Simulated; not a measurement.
# TiSb: a listed cell, distorted in several ways, part 2 of 2

How do energy, forces, pressure and gap of TiSb change under further strains and shifts, distortions that keep the symmetry? Each case is one self-consistent run.

DFT PBEsol, scalar-relativistic, plane waves, PAW. Earlier steps stand in the parts before.

**5. A change within the space group**

Against the listed cell: strain xx, yy, zz, yz, xz, xy = -4.2, -4.2, +4.8, +0.0, +0.0, +0.0 %.

Contents of input.yaml:

```yaml
crystal:
  lattice:
    - [3.9296064653, 0.0, 0.0]
    - [-1.9648032327, 3.4031390258, 0.0]
    - [0.0, 0.0, 6.583139212]
  atoms:
    - { symbol: Ti, position: [0.0, 0.0, 0.0] }
    - { symbol: Ti, position: [0.0, 0.0, 0.5] }
    - { symbol: Sb, position: [0.3333333333, 0.6666666667, 0.25] }
    - { symbol: Sb, position: [0.6666666667, 0.3333333333, 0.75] }
basis:
  ecutwfc: 420
kpoints:
  mp_grid: { grid: [12, 12, 8] }
hamiltonian:
  xc: pbesol
scf:
  occupations: { method: gaussian, width: 0.1 }
output:
  forces: true
  stress: true
  eigenvalues: true
  populations: true
```

Run with:

```bash
> dft run input.yaml --threads 1 --pin off --max-ram 1331MiB --backend cpu --events-out ev --progress --plain --runs-dir out
```

Output:

```text
Warning: RAYON_NUM_THREADS=1 ignored (pool sized by the plan → 1); use --threads N
Engine: dft, x86_64-unknown-linux-gnu
Pseudopotentials: kind: paw
Pseudopotential: Ti, paw, valence charge 12, recommended cutoff 420 eV (normal), Ti.paw
Pseudopotential: Sb, paw, valence charge 15, recommended cutoff 420 eV (normal), Sb.paw
Functional definition: PBEsol
  exchange = pbesol_x
  correlation = pbesol_c
Crystal: 4 atoms, lattice volume = 88.036 Å³
Basis set: ecut = 420 eV, 1763 PW (Γ), exchange–correlation on 54×54×90 points (8 copies of the dense FFT grid, shifted against one another)
Bands: 33, of which v1, the nominal top of the filled ones, is band 27 counted from 1 (26 counted from 0)
Symmetry: 24 space group operations
Space group: P63/mmc (ITA 194), of the structure as read, at distance tolerance 4.4e-5 Å
k-points: 95 of 1152
Non-local potential: Ti, projectors of the file, l = 0: 3, l = 1: 2, l = 2: 3, l = 3: 1
Non-local potential: Sb, projectors of the file, l = 0: 2, l = 1: 2, l = 2: 2, l = 3: 2
PAW form: soft (Blöchl's): semilocal exchange-correlation on the pseudo side does not see the compensation charge
PAW frozen core: Ti, regenerated for the run's functional, and the local potential with it (the file was generated under x = pbe(κ = 0.804, μ = 0.2195149727645171), c = pbe(β = 0.06672455060314922))
PAW frozen core: Sb, regenerated for the run's functional, and the local potential with it (the file was generated under x = pbe(κ = 0.804, μ = 0.2195149727645171), c = pbe(β = 0.06672455060314922))
PAW one-centre angular grid: Ti, 590 points (default); XC on 64 Gauss nodes
PAW one-centre angular grid: Sb, 590 points (default); XC on 64 Gauss nodes
Initial density: superposition of atomic densities (neutral atoms: chi_scale 0, normalization atom), corrected by the library's trained network
Initial wavefunctions: pseudopotential atomic-orbital guess
Functional: x = pbesol(κ = 0.804, μ = 0.12345679012345678), c = pbesol(β = 0.046)
SCF iter   1: F=—  HF=-17765.951479 eV  |F-HF|=—  |Δ(HF+E_count)|=         —  Δρ=5.79e-3  dr2=2.96e-2  ethr=1.77e-3  ⟨swp⟩=6.0  Hψ=13745  notcnv=0
preconditioner: auto → Kerker (q_TF=auto, 2.515 Å⁻¹)  [metal: Δε(μ)=0.007 eV  Ē_g=5.135 eV  σ=0.100 eV  W_gap=0.04  n_scr=22 (ndim 8)  ℏωp=16.8 eV  f_vac=0.000  D(μ)=4.26/eV (n_scr^D=36)]
SCF iter   2: F=—  HF=-17765.945142 eV  |F-HF|=—  |Δ(HF+E_count)|=   6.34e-3  Δρ=1.88e-3  dr2=2.82e-3  ethr=5.49e-5  ⟨swp⟩=2.3  Hψ=5180  notcnv=0  defer=70
SCF iter   3: F=—  HF=-17765.944607 eV  |F-HF|=—  |Δ(HF+E_count)|=   5.36e-4  Δρ=4.97e-4  dr2=2.21e-4  ethr=5.22e-6  ⟨swp⟩=2.9  Hψ=5052  notcnv=0  defer=72
SCF iter   4: F=—  HF=-17765.944586 eV  |F-HF|=—  |Δ(HF+E_count)|=   2.04e-5  Δρ=1.32e-4  dr2=2.71e-5  ethr=4.10e-7  ⟨swp⟩=2.0  Hψ=3920  notcnv=0  defer=72
SCF iter   5: F=—  HF=-17765.944586 eV  |F-HF|=—  |Δ(HF+E_count)|=   7.76e-7  Δρ=4.19e-5  dr2=2.08e-6  ethr=5.02e-8  ⟨swp⟩=2.0  Hψ=3913  notcnv=0  defer=72
SCF iter   6: F=—  HF=-17765.944585 eV  |F-HF|=—  |Δ(HF+E_count)|=   2.04e-7  Δρ=1.47e-5  dr2=2.86e-7  ethr=3.85e-9  ⟨swp⟩=2.1  Hψ=4786  notcnv=0  defer=72
SCF iter   7: F=-17765.944585 eV  HF=-17765.944585 eV  |F-HF|=5.53e-10  |Δ(HF+E_count)|=   9.34e-9  Δρ=3.40e-6  dr2=9.65e-9  ethr=1.85e-10  ⟨swp⟩=7.9  Hψ=11001  notcnv=0
SCF 1 converged in 7 iterations: F = -17765.944585 eV  dr2 = 9.65e-9
SCF converged after 7 iterations
Free energy (F): -17765.944585 eV
Harris-Foulkes:  -17765.944585 eV  (|F-HF|=5.53e-10)
Internal energy: -17765.922742 eV  (E = F + TS)
E sigma→0 (E₀):  -17765.933664 eV
Entropy (-TS):   -0.021844 eV (-5.461 meV/atom)
Fermi energy:    12.193438 eV
--- Per-component energies (eV) ---
  E_band       = -615.109082
  E_kinetic    = 960.909565
  E_local      = -4699.459658  (includes V_loc(G=0)·N_el)
  E_nonlocal   = 752.123542
  E_hartree    = 2072.941242
  E_xc         = -469.142794
  E_vxc        = -437.495201  (∫ρ·V_xc dr)
  E_paw        = -11048.927912  (= ΣΔE_a)
  E_vpaw       = -1337.068475  (= ΣTr[D̂ρ^β])
  E_aug_tail   = 0.000235  (compensation charges beyond the density's cutoff)
  E_ewald      = -5335.309443
  E_core_change = 0.942483  (= ΣΔE_core)
  E_smearing   = -0.021844  (= −TS)
  E_closure    = 0.000000  (closes the sum)
  Σ components = -17765.944585   (vs F -17765.944585, Δ=0.00e0)
--- Forces (eV/Å), atoms counted from 1 ---
  atom   1  Ti     0.00000000    -0.00000000     0.00000000
  atom   2  Ti    -0.00000000    -0.00000000     0.00000000
  atom   3  Sb    -0.00000000     0.00000000     0.00000000
  atom   4  Sb     0.00000000    -0.00000000     0.00000000
  max |Σ_I F_I| component: 9.25e-18 eV/Å
--- Stress (GPa, compression-positive) ---
       -2.706674       0.000000       0.000000
       -0.000000      -2.706674       0.000000
        0.000000       0.000000      -5.641593
  P = ⅓ Tr σ = -3.6850 GPa (-36.850 kbar)
--- Band table (eV; the first three rows and the last of 95) ---
  k-point 0: bands = ["-44.9433", "-44.9340", "-21.3724", "-21.3724", "-21.3611", "-21.3611", "-21.2671", "-21.1464", "-16.3593", "-16.3593", "-16.3382", "-16.3382", "-16.3301", "-16.3283", "-16.3283", "-16.3235", "-16.3183", "-16.3183", "0.8583", "2.8724", "6.6645", "10.0059", "10.0059", "11.1348", "12.1100", "12.1100", "12.1865", "12.1865", "13.2788", "13.2788", "13.3330", "13.6120", "13.6120"]
  k-point 1: bands = ["-44.9430", "-44.9343", "-21.3720", "-21.3720", "-21.3616", "-21.3616", "-21.2625", "-21.1510", "-16.3585", "-16.3585", "-16.3391", "-16.3391", "-16.3299", "-16.3279", "-16.3279", "-16.3237", "-16.3187", "-16.3187", "0.9086", "2.7352", "6.8834", "10.0543", "10.0543", "11.0463", "11.9943", "11.9943", "12.1393", "12.1393", "13.1004", "13.1004", "13.1648", "13.9820", "13.9820"]
  k-point 2: bands = ["-44.9420", "-44.9353", "-21.3708", "-21.3708", "-21.3628", "-21.3628", "-21.2495", "-21.1642", "-16.3563", "-16.3563", "-16.3415", "-16.3415", "-16.3292", "-16.3266", "-16.3266", "-16.3245", "-16.3197", "-16.3197", "1.0576", "2.4028", "7.4574", "10.1983", "10.1983", "10.6890", "11.5850", "11.5850", "12.2248", "12.2248", "12.9085", "12.9085", "12.9278", "14.0004", "14.5875"]
  k-point 94: bands = ["-44.9369", "-44.9369", "-21.3867", "-21.3867", "-21.3803", "-21.3803", "-21.2067", "-21.2067", "-16.3505", "-16.3505", "-16.3485", "-16.3485", "-16.3176", "-16.3176", "-16.3176", "-16.3176", "-16.3135", "-16.3135", "3.2079", "3.2079", "8.0198", "8.0198", "8.5557", "8.5557", "10.0257", "10.0257", "12.3333", "12.3333", "12.9634", "12.9634", "13.6564", "13.6564", "13.7088"]
--- Löwdin populations: 4 sites ---
  site symbol       q [e]
     0     Ti     11.5335
     1     Ti     11.5335
     2     Sb     15.3373
     3     Sb     15.3373
  spilling = 0.004785 (of n_electrons = 54.000000)
```

It took 39 s on 1 thread of an x86-64 CPU, shared host; peak memory 0.5 GiB.

Site by site:

```tsv
atom	Löwdin electrons
Ti1	11.53
Ti2	11.53
Sb3	15.34
Sb4	15.34
```

The Löwdin counts miss 0.26 of the 54 electrons, which the atomic orbitals do not span, so they are no charges.

**6. A change within the space group**

The change: strain xx, yy, zz, yz, xz, xy = -5.8, -5.8, +0.2, +0.0, +0.0, +0.0 %.

Edit input.yaml of step 5 so:

```diff
@@ -2,5 +2,5 @@
   lattice:
-    - [3.9296064653, 0.0, 0.0]
-    - [-1.9648032327, 3.4031390258, 0.0]
-    - [0.0, 0.0, 6.583139212]
+    - [3.8640357454, 0.0, 0.0]
+    - [-1.9320178727, 3.3463531167, 0.0]
+    - [0.0, 0.0, 6.294219284]
   atoms:
@@ -22,2 +22 @@
   eigenvalues: true
-  populations: true
```

Run with:

```bash
> dft run input.yaml --threads 1 --pin off --max-ram 1331MiB --backend cpu --events-out ev --progress --plain --runs-dir out
```

Output:

```text
Warning: RAYON_NUM_THREADS=1 ignored (pool sized by the plan → 1); use --threads N
[... 7 set-up lines as earlier in the session ...]
Crystal: 4 atoms, lattice volume = 81.387 Å³
Basis set: ecut = 420 eV, 1617 PW (Γ), exchange–correlation on 54×54×90 points (8 copies of the dense FFT grid, shifted against one another)
Bands: 33, of which v1, the nominal top of the filled ones, is band 27 counted from 1 (26 counted from 0)
[... 1 set-up line as earlier in the session ...]
Space group: P63/mmc (ITA 194), of the structure as read, at distance tolerance 4.3e-5 Å
k-points: 95 of 1152
[... 10 set-up lines as earlier in the session ...]
SCF iter   1: F=—  HF=-17765.963512 eV  |F-HF|=—  |Δ(HF+E_count)|=         —  Δρ=5.58e-3  dr2=2.04e-2  ethr=1.77e-3  ⟨swp⟩=6.0  Hψ=13712  notcnv=0
preconditioner: auto → Kerker (q_TF=auto, 2.548 Å⁻¹)  [metal: Δε(μ)=0.004 eV  Ē_g=5.426 eV  σ=0.100 eV  W_gap=0.02  n_scr=22 (ndim 8)  ℏωp=17.5 eV  f_vac=0.000  D(μ)=3.74/eV (n_scr^D=34)]
SCF iter   2: F=—  HF=-17765.958824 eV  |F-HF|=—  |Δ(HF+E_count)|=   4.69e-3  Δρ=2.10e-3  dr2=2.25e-3  ethr=3.78e-5  ⟨swp⟩=2.9  Hψ=6419  notcnv=0  defer=74
SCF iter   3: F=—  HF=-17765.958453 eV  |F-HF|=—  |Δ(HF+E_count)|=   3.71e-4  Δρ=5.38e-4  dr2=1.30e-4  ethr=4.16e-6  ⟨swp⟩=3.0  Hψ=5778  notcnv=0  defer=75
SCF iter   4: F=—  HF=-17765.958469 eV  |F-HF|=—  |Δ(HF+E_count)|=   1.56e-5  Δρ=1.06e-4  dr2=1.18e-5  ethr=2.41e-7  ⟨swp⟩=2.0  Hψ=3889  notcnv=0  defer=75
SCF iter   5: F=—  HF=-17765.958470 eV  |F-HF|=—  |Δ(HF+E_count)|=   1.48e-6  Δρ=3.04e-5  dr2=7.81e-7  ethr=2.19e-8  ⟨swp⟩=2.0  Hψ=3900  notcnv=0  defer=75
SCF iter   6: F=-17765.958470 eV  HF=-17765.958470 eV  |F-HF|=4.16e-8  |Δ(HF+E_count)|=   6.70e-9  Δρ=9.16e-6  dr2=9.11e-8  ethr=1.85e-10  ⟨swp⟩=8.6  Hψ=12937  notcnv=0
SCF 1 converged in 6 iterations: F = -17765.958470 eV  dr2 = 9.11e-8
SCF converged after 6 iterations
Free energy (F): -17765.958470 eV
Harris-Foulkes:  -17765.958470 eV  (|F-HF|=4.16e-8)
Internal energy: -17765.939576 eV  (E = F + TS)
E sigma→0 (E₀):  -17765.949023 eV
Entropy (-TS):   -0.018894 eV (-4.723 meV/atom)
Fermi energy:    13.443785 eV
--- Per-component energies (eV) ---
  E_band       = -548.804778
  E_kinetic    = 968.316266
  E_local      = -4495.176976  (includes V_loc(G=0)·N_el)
  E_nonlocal   = 752.669407
  E_hartree    = 2002.647955
  E_xc         = -472.162026
  E_vxc        = -441.497014  (∫ρ·V_xc dr)
  E_paw        = -11049.788758  (= ΣΔE_a)
  E_vpaw       = -1338.423403  (= ΣTr[D̂ρ^β])
  E_aug_tail   = 0.000224  (compensation charges beyond the density's cutoff)
  E_ewald      = -5473.388150
  E_core_change = 0.942483  (= ΣΔE_core)
  E_smearing   = -0.018894  (= −TS)
  E_closure    = -0.000000  (closes the sum)
  Σ components = -17765.958470   (vs F -17765.958470, Δ=0.00e0)
--- Forces (eV/Å), atoms counted from 1 ---
  atom   1  Ti    -0.00000000    -0.00000000     0.00000000
  atom   2  Ti     0.00000000     0.00000000     0.00000000
  atom   3  Sb    -0.00000000    -0.00000000     0.00000000
  atom   4  Sb     0.00000000     0.00000000     0.00000000
  max |Σ_I F_I| component: 4.63e-18 eV/Å
--- Stress (GPa, compression-positive) ---
        4.979457       0.000000       0.000000
       -0.000000       4.979457       0.000000
        0.000000       0.000000       3.835381
  P = ⅓ Tr σ = 4.5981 GPa (45.981 kbar)
--- Band table (eV; the first three rows and the last of 95) ---
  k-point 0: bands = ["-43.5163", "-43.4991", "-19.9803", "-19.9803", "-19.9608", "-19.9608", "-19.8874", "-19.6931", "-15.1626", "-15.1626", "-15.1286", "-15.1286", "-15.1261", "-15.1216", "-15.1216", "-15.1164", "-15.1043", "-15.1043", "1.6897", "4.1083", "7.6231", "10.9781", "10.9781", "12.2422", "13.2674", "13.2674", "13.4398", "13.4398", "14.7254", "14.7254", "15.0017", "15.0017", "15.0641"]
  k-point 1: bands = ["-43.5156", "-43.4998", "-19.9796", "-19.9796", "-19.9615", "-19.9615", "-19.8801", "-19.7006", "-15.1613", "-15.1613", "-15.1302", "-15.1302", "-15.1257", "-15.1207", "-15.1207", "-15.1168", "-15.1049", "-15.1049", "1.7476", "3.9277", "7.8896", "11.0328", "11.0328", "12.1829", "13.2220", "13.2220", "13.3032", "13.3032", "14.4938", "14.4938", "14.8600", "15.4415", "15.4415"]
  k-point 2: bands = ["-43.5138", "-43.5017", "-19.9774", "-19.9774", "-19.9636", "-19.9636", "-19.8593", "-19.7219", "-15.1578", "-15.1578", "-15.1342", "-15.1342", "-15.1246", "-15.1184", "-15.1184", "-15.1178", "-15.1066", "-15.1066", "1.9194", "3.5085", "8.5613", "11.1956", "11.1956", "11.9108", "12.7601", "12.7601", "13.4077", "13.4077", "14.2570", "14.2570", "14.5176", "15.6105", "16.1209"]
  k-point 94: bands = ["-43.5053", "-43.5053", "-19.9971", "-19.9971", "-19.9861", "-19.9861", "-19.7918", "-19.7918", "-15.1478", "-15.1478", "-15.1438", "-15.1438", "-15.1097", "-15.1097", "-15.1077", "-15.1077", "-15.1000", "-15.1000", "4.2855", "4.2855", "8.9289", "8.9289", "9.6967", "9.6967", "11.2316", "11.2316", "13.6050", "13.6050", "14.2252", "14.2252", "15.1126", "15.1126", "15.1308"]
```

Wall time 26 s (1 thread of an x86-64 CPU, shared host); peak memory 0.5 GiB.

**7. A change within the space group**

Against the listed cell: strain xx, yy, zz, yz, xz, xy = +2.0, +2.0, +8.0, +0.0, +0.0, +0.0 %.

Edit input.yaml of step 6 so:

```diff
@@ -2,5 +2,5 @@
   lattice:
-    - [3.8640357454, 0.0, 0.0]
-    - [-1.9320178727, 3.3463531167, 0.0]
-    - [0.0, 0.0, 6.294219284]
+    - [4.1854881982, 0.0, 0.0]
+    - [-2.0927440992, 3.6247391069, 0.0]
+    - [0.0, 0.0, 6.786476508]
   atoms:
```

Run with:

```bash
> dft run input.yaml --threads 1 --pin off --max-ram 1331MiB --backend cpu --events-out ev --progress --plain --runs-dir out
```

Output:

```text
Warning: RAYON_NUM_THREADS=1 ignored (pool sized by the plan → 1); use --threads N
[... 7 set-up lines as earlier in the session ...]
Crystal: 4 atoms, lattice volume = 102.960 Å³
Basis set: ecut = 420 eV, 1985 PW (Γ), exchange–correlation on 60×60×96 points (8 copies of the dense FFT grid, shifted against one another)
Bands: 33, of which v1, the nominal top of the filled ones, is band 27 counted from 1 (26 counted from 0)
[... 1 set-up line as earlier in the session ...]
Space group: P63/mmc (ITA 194), of the structure as read, at distance tolerance 4.7e-5 Å
k-points: 95 of 1152
[... 10 set-up lines as earlier in the session ...]
SCF iter   1: F=—  HF=-17765.156117 eV  |F-HF|=—  |Δ(HF+E_count)|=         —  Δρ=4.82e-3  dr2=1.74e-2  ethr=1.77e-3  ⟨swp⟩=6.0  Hψ=13510  notcnv=0
preconditioner: auto → Kerker (q_TF=auto, 2.450 Å⁻¹)  [metal: Δε(μ)=0.007 eV  Ē_g=4.573 eV  σ=0.100 eV  W_gap=0.04  n_scr=22 (ndim 8)  ℏωp=15.5 eV  f_vac=0.000  D(μ)=5.22/eV (n_scr^D=42)]
SCF iter   2: F=—  HF=-17765.152626 eV  |F-HF|=—  |Δ(HF+E_count)|=   3.49e-3  Δρ=1.91e-3  dr2=2.45e-3  ethr=3.23e-5  ⟨swp⟩=2.9  Hψ=6558  notcnv=0  defer=48
SCF iter   3: F=—  HF=-17765.152426 eV  |F-HF|=—  |Δ(HF+E_count)|=   2.00e-4  Δρ=6.51e-4  dr2=4.62e-4  ethr=4.54e-6  ⟨swp⟩=2.9  Hψ=4969  notcnv=0  defer=48
SCF iter   4: F=—  HF=-17765.152399 eV  |F-HF|=—  |Δ(HF+E_count)|=   2.65e-5  Δρ=1.56e-4  dr2=4.67e-5  ethr=8.55e-7  ⟨swp⟩=2.1  Hψ=3523  notcnv=0  defer=48
SCF iter   5: F=—  HF=-17765.152360 eV  |F-HF|=—  |Δ(HF+E_count)|=   3.88e-5  Δρ=6.26e-5  dr2=6.39e-6  ethr=8.65e-8  ⟨swp⟩=2.0  Hψ=3851  notcnv=0  defer=48
SCF iter   6: F=—  HF=-17765.152361 eV  |F-HF|=—  |Δ(HF+E_count)|=   1.36e-7  Δρ=1.99e-5  dr2=7.70e-7  ethr=1.18e-8  ⟨swp⟩=2.4  Hψ=4281  notcnv=0  defer=48
SCF iter   7: F=-17765.152361 eV  HF=-17765.152361 eV  |F-HF|=9.64e-9  |Δ(HF+E_count)|=   7.63e-8  Δρ=5.19e-6  dr2=2.88e-8  ethr=1.85e-10  ⟨swp⟩=5.5  Hψ=11593  notcnv=0
SCF 1 converged in 7 iterations: F = -17765.152361 eV  dr2 = 2.88e-8
SCF converged after 7 iterations
Free energy (F): -17765.152361 eV
Harris-Foulkes:  -17765.152361 eV  (|F-HF|=9.64e-9)
Internal energy: -17765.126018 eV  (E = F + TS)
E sigma→0 (E₀):  -17765.139190 eV
Entropy (-TS):   -0.026342 eV (-6.586 meV/atom)
Fermi energy:    9.959246 eV
--- Per-component energies (eV) ---
  E_band       = -735.166832
  E_kinetic    = 949.349953
  E_local      = -5119.535218  (includes V_loc(G=0)·N_el)
  E_nonlocal   = 751.428324
  E_hartree    = 2224.526059
  E_xc         = -463.988292
  E_vxc        = -430.641827  (∫ρ·V_xc dr)
  E_paw        = -11047.552327  (= ΣΔE_a)
  E_vpaw       = -1334.812679  (= ΣTr[D̂ρ^β])
  E_aug_tail   = 0.000237  (compensation charges beyond the density's cutoff)
  E_ewald      = -5060.297237
  E_core_change = 0.942483  (= ΣΔE_core)
  E_smearing   = -0.026342  (= −TS)
  E_closure    = 0.000000  (closes the sum)
  Σ components = -17765.152361   (vs F -17765.152361, Δ=0.00e0)
--- Forces (eV/Å), atoms counted from 1 ---
  atom   1  Ti    -0.00000000    -0.00000000     0.00000000
  atom   2  Ti    -0.00000000     0.00000000     0.00000000
  atom   3  Sb    -0.00000000    -0.00000000     0.00000000
  atom   4  Sb     0.00000000     0.00000000    -0.00000000
  max |Σ_I F_I| component: 9.25e-18 eV/Å
--- Stress (GPa, compression-positive) ---
      -11.736716      -0.000000       0.000000
       -0.000000     -11.736716       0.000000
        0.000000       0.000000     -14.794462
  P = ⅓ Tr σ = -12.7560 GPa (-127.560 kbar)
--- Band table (eV; the first three rows and the last of 95) ---
  k-point 0: bands = ["-47.5028", "-47.4971", "-23.9039", "-23.9039", "-23.8964", "-23.8964", "-23.7595", "-23.6802", "-18.5590", "-18.5590", "-18.5489", "-18.5489", "-18.5396", "-18.5367", "-18.5354", "-18.5354", "-18.5316", "-18.5316", "-0.6293", "1.0140", "5.1012", "7.9010", "7.9010", "9.1025", "9.8348", "9.8348", "9.9133", "9.9133", "10.8009", "10.8009", "10.8452", "10.8452", "10.9212"]
  k-point 1: bands = ["-47.5026", "-47.4973", "-23.9036", "-23.9036", "-23.8967", "-23.8967", "-23.7565", "-23.6832", "-18.5586", "-18.5586", "-18.5493", "-18.5493", "-18.5395", "-18.5368", "-18.5353", "-18.5353", "-18.5318", "-18.5318", "-0.5863", "0.9117", "5.2805", "7.9432", "7.9432", "9.0420", "9.7018", "9.7018", "9.8603", "9.8603", "10.6344", "10.6344", "10.6942", "11.2206", "11.2206"]
  k-point 2: bands = ["-47.5020", "-47.4979", "-23.9028", "-23.9028", "-23.8975", "-23.8975", "-23.7479", "-23.6919", "-18.5575", "-18.5575", "-18.5504", "-18.5504", "-18.5392", "-18.5371", "-18.5348", "-18.5348", "-18.5322", "-18.5322", "-0.4592", "0.6545", "5.7660", "8.0690", "8.0690", "8.7342", "9.3046", "9.3046", "9.9345", "9.9345", "10.3872", "10.5028", "10.5028", "11.3998", "11.7466"]
  k-point 94: bands = ["-47.4994", "-47.4994", "-23.9083", "-23.9083", "-23.9061", "-23.9061", "-23.7195", "-23.7195", "-18.5550", "-18.5550", "-18.5544", "-18.5544", "-18.5340", "-18.5340", "-18.5306", "-18.5306", "-18.5294", "-18.5294", "1.1695", "1.1695", "6.3016", "6.3016", "6.5942", "6.5942", "8.0994", "8.0994", "10.1301", "10.1301", "10.4925", "10.4925", "11.0068", "11.0068", "11.0711"]
```

It took 35 s on 1 thread of an x86-64 CPU, shared host; peak memory 0.54 GiB.

**8. Results**

The summary covers parts 1 to 2.

```
step                                  case  energy (meV/atom)  pressure (GPa)  largest force (eV/Å)  gap on the mesh (eV)
   2            a change within a subgroup               +0.0             8.3                  3.30                  0.00
   3  a distortion that keeps the symmetry            -430.8*            -3.9                  0.00                  0.00
   4        a distortion of lower symmetry            -329.7*             2.4                  2.09                  0.00
   5       a change within the space group            -424.5*            -3.7                  0.00                  0.00
   6       a change within the space group            -428.3*             4.6                  0.00                  0.00
   7       a change within the space group            -225.9*           -12.8                  0.00                  0.00
```

Energies are counted from step 2, with the smearing taken to zero; a star marks another k mesh, which can shift energies by itself, so starred rows don't rank against the others. A gap of 0.00 means none on the mesh at this level.

In words: Among the distorted cells of the listed formula and level the largest force, 3.30 eV/Å, comes in step 2, shared by 4 atoms. The distorted cells of the listed formula and level show no gap on the mesh. Spin-orbit coupling is left out for Sb.
